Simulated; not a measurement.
Molecular dynamics of Zr3Au

The input (input.yaml):

```yaml
crystal:
  lattice:
    - [0.0, 5.770713, 5.770713]
    - [5.770713, 0.0, 5.770713]
    - [5.770713, 5.770713, 0.0]
  atoms:
    - { symbol: Zr, position: [0.94161788, 0.096205, 0.31179228] }
    - { symbol: Zr, position: [0.00950951, 0.96658053, 0.64916501] }
    - { symbol: Zr, position: [0.15714521, 0.39310767, 0.84347111] }
    - { symbol: Zr, position: [0.95427773, 0.71281522, 0.19943022] }
    - { symbol: Zr, position: [0.43936038, 0.85602358, 0.1133824] }
    - { symbol: Zr, position: [0.69890599, 0.05147689, 0.96698553] }
    - { symbol: Au, position: [0.24195105, 0.28933643, 0.24534814] }
    - { symbol: Au, position: [0.09582077, 0.03288106, -0.07247766] }
    - { symbol: Zr, position: [0.38461437, 0.61228492, 0.95912388] }
    - { symbol: Zr, position: [0.58638557, 0.41096035, 0.23481858] }
    - { symbol: Zr, position: [0.46262717, 0.93319713, 0.42281789] }
    - { symbol: Zr, position: [0.49310281, 0.09460801, 0.70723713] }
    - { symbol: Zr, position: [0.88551874, 0.43063223, 0.65877682] }
    - { symbol: Zr, position: [0.24977536, 0.61092681, 0.47883903] }
    - { symbol: Au, position: [0.78526203, 0.68926073, 0.81643734] }
    - { symbol: Au, position: [0.63967366, 0.38223003, 0.57709295] }
basis:
  ecutwfc: 420.0
kpoints:
  mp_grid: { grid: [2, 2, 2] }
hamiltonian:
  xc: pbe
scf:
  occupations: { method: fermi_dirac, width: 0.36 }
  lower_state_search: "off"
md:
  timestep: 2.25
  n_steps: 189
  ensemble: nvt_langevin
  temperature: 3360.0
  initial_velocities: maxwell_boltzmann
  seed: 248117
  friction: 0.02
  temperature_schedule:
    - { n_steps: 142, end_temperature: 300.0 }
    - { n_steps: 47, end_temperature: 300.0 }
```

Run as:

```bash
$ dft run input.yaml --threads 2 --pin off --max-ram 5120MiB --backend cpu --events-out ev --progress --plain --runs-dir out
```

It goes on from the last frame of an earlier run, with new velocities.

Output, in part (step lines):

```
md step     0: t =     0.00 fs  T =  3150.0 K (target 3360.0 K)  F+E_penalty+E_count = -102803.35237385 eV  E_kin = 6.514704 eV  (8 SCF iters)
md step     1: t =     2.25 fs  T =  3334.6 K (target 3349.2 K)  F+E_penalty+E_count = -102803.42931252 eV  E_kin = 6.896525 eV  (8 SCF iters)
md step     2: t =     4.50 fs  T =  3508.4 K (target 3327.7 K)  F+E_penalty+E_count = -102803.50713085 eV  E_kin = 7.255856 eV  (8 SCF iters)
md step     3: t =     6.75 fs  T =  3464.6 K (target 3306.1 K)  F+E_penalty+E_count = -102803.57762825 eV  E_kin = 7.165250 eV  (8 SCF iters)
md step     4: t =     9.00 fs  T =  3424.9 K (target 3284.6 K)  F+E_penalty+E_count = -102803.64097934 eV  E_kin = 7.083281 eV  (8 SCF iters)
md step     5: t =    11.25 fs  T =  3306.6 K (target 3263.0 K)  F+E_penalty+E_count = -102803.68728571 eV  E_kin = 6.838517 eV  (7 SCF iters)
md step     6: t =    13.50 fs  T =  3493.1 K (target 3241.5 K)  F+E_penalty+E_count = -102803.70529146 eV  E_kin = 7.224207 eV  (7 SCF iters)
md step     7: t =    15.75 fs  T =  3212.7 K (target 3219.9 K)  F+E_penalty+E_count = -102803.70874186 eV  E_kin = 6.644437 eV  (6 SCF iters)
[... lines left out ...]
md step   188: t =   423.00 fs  T =   417.9 K (target 300.0 K)  F+E_penalty+E_count = -102808.97088097 eV  E_kin = 0.864371 eV  (5 SCF iters)
md step   189: t =   425.25 fs  T =   409.8 K (target 300.0 K)  F+E_penalty+E_count = -102808.98316897 eV  E_kin = 0.847491 eV  (7 SCF iters)
```

The steps, from the saved trajectory:

```json
{"time (fs)": "0.0", "T (K)": "3150", "potential energy less start (eV)": "0.000"}
{"time (fs)": "13.5", "T (K)": "3493", "potential energy less start (eV)": "-0.353"}
{"time (fs)": "27.0", "T (K)": "3513", "potential energy less start (eV)": "-0.564"}
{"time (fs)": "40.5", "T (K)": "3161", "potential energy less start (eV)": "-0.911"}
{"time (fs)": "54.0", "T (K)": "2688", "potential energy less start (eV)": "-1.399"}
{"time (fs)": "67.5", "T (K)": "3049", "potential energy less start (eV)": "-2.143"}
{"time (fs)": "81.0", "T (K)": "2621", "potential energy less start (eV)": "-2.133"}
{"time (fs)": "94.5", "T (K)": "2900", "potential energy less start (eV)": "-1.896"}
{"time (fs)": "108.0", "T (K)": "2168", "potential energy less start (eV)": "-1.430"}
{"time (fs)": "121.5", "T (K)": "2092", "potential energy less start (eV)": "-0.831"}
{"time (fs)": "135.0", "T (K)": "3048", "potential energy less start (eV)": "-0.944"}
{"time (fs)": "148.5", "T (K)": "2903", "potential energy less start (eV)": "-1.149"}
{"time (fs)": "162.0", "T (K)": "3031", "potential energy less start (eV)": "-1.286"}
{"time (fs)": "175.5", "T (K)": "2476", "potential energy less start (eV)": "-1.254"}
{"time (fs)": "189.0", "T (K)": "1982", "potential energy less start (eV)": "-1.011"}
{"time (fs)": "202.5", "T (K)": "1439", "potential energy less start (eV)": "-0.931"}
{"time (fs)": "216.0", "T (K)": "1557", "potential energy less start (eV)": "-1.301"}
{"time (fs)": "229.5", "T (K)": "1677", "potential energy less start (eV)": "-2.033"}
{"time (fs)": "243.0", "T (K)": "1740", "potential energy less start (eV)": "-2.733"}
{"time (fs)": "256.5", "T (K)": "1228", "potential energy less start (eV)": "-3.225"}
{"time (fs)": "270.0", "T (K)": "1197", "potential energy less start (eV)": "-3.588"}
{"time (fs)": "283.5", "T (K)": "1437", "potential energy less start (eV)": "-3.908"}
{"time (fs)": "297.0", "T (K)": "1310", "potential energy less start (eV)": "-4.074"}
{"time (fs)": "310.5", "T (K)": "788", "potential energy less start (eV)": "-4.092"}
{"time (fs)": "324.0", "T (K)": "462", "potential energy less start (eV)": "-4.116"}
{"time (fs)": "337.5", "T (K)": "524", "potential energy less start (eV)": "-4.234"}
{"time (fs)": "351.0", "T (K)": "493", "potential energy less start (eV)": "-4.450"}
{"time (fs)": "364.5", "T (K)": "551", "potential energy less start (eV)": "-4.727"}
{"time (fs)": "378.0", "T (K)": "494", "potential energy less start (eV)": "-4.982"}
{"time (fs)": "391.5", "T (K)": "427", "potential energy less start (eV)": "-5.233"}
{"time (fs)": "405.0", "T (K)": "523", "potential energy less start (eV)": "-5.445"}
{"time (fs)": "418.5", "T (K)": "522", "potential energy less start (eV)": "-5.590"}
```

All steps were run. The schedule's set-point averaged 556 K over the second half and the system 937 K, so it lags behind the ramp. A run of 0.43 ps of so small a system gives no equilibrium averages. Limits of this set-up: coarse k mesh.

Mean squared displacements from the first frame to the last, about the centre of mass: Zr 0.42 Å², Au 0.28 Å².

Last frame:

```xyz
16
Lattice="0.0000 5.7707 5.7707 5.7707 0.0000 5.7707 5.7707 5.7707 0.0000" Properties=species:S:1:pos:R:3
Zr 1.711 7.541 5.016
Zr 8.984 4.560 5.263
Zr 7.564 6.295 2.806
Zr 4.865 6.447 8.774
Zr 5.874 3.399 7.390
Zr 6.541 9.894 4.434
Au 3.040 3.013 2.351
Au -0.357 0.466 0.638
Zr 9.089 7.904 5.540
Zr 3.527 5.436 6.071
Zr 7.831 6.096 7.969
Zr 4.671 7.118 3.455
Zr 6.024 9.258 7.342
Zr 5.646 4.097 4.452
Au 8.761 9.382 8.316
Au 6.383 6.861 5.709
```

Run time: 29 min on 2 threads of Arm Neoverse V2 (shared host), peak memory 1.3 GiB.
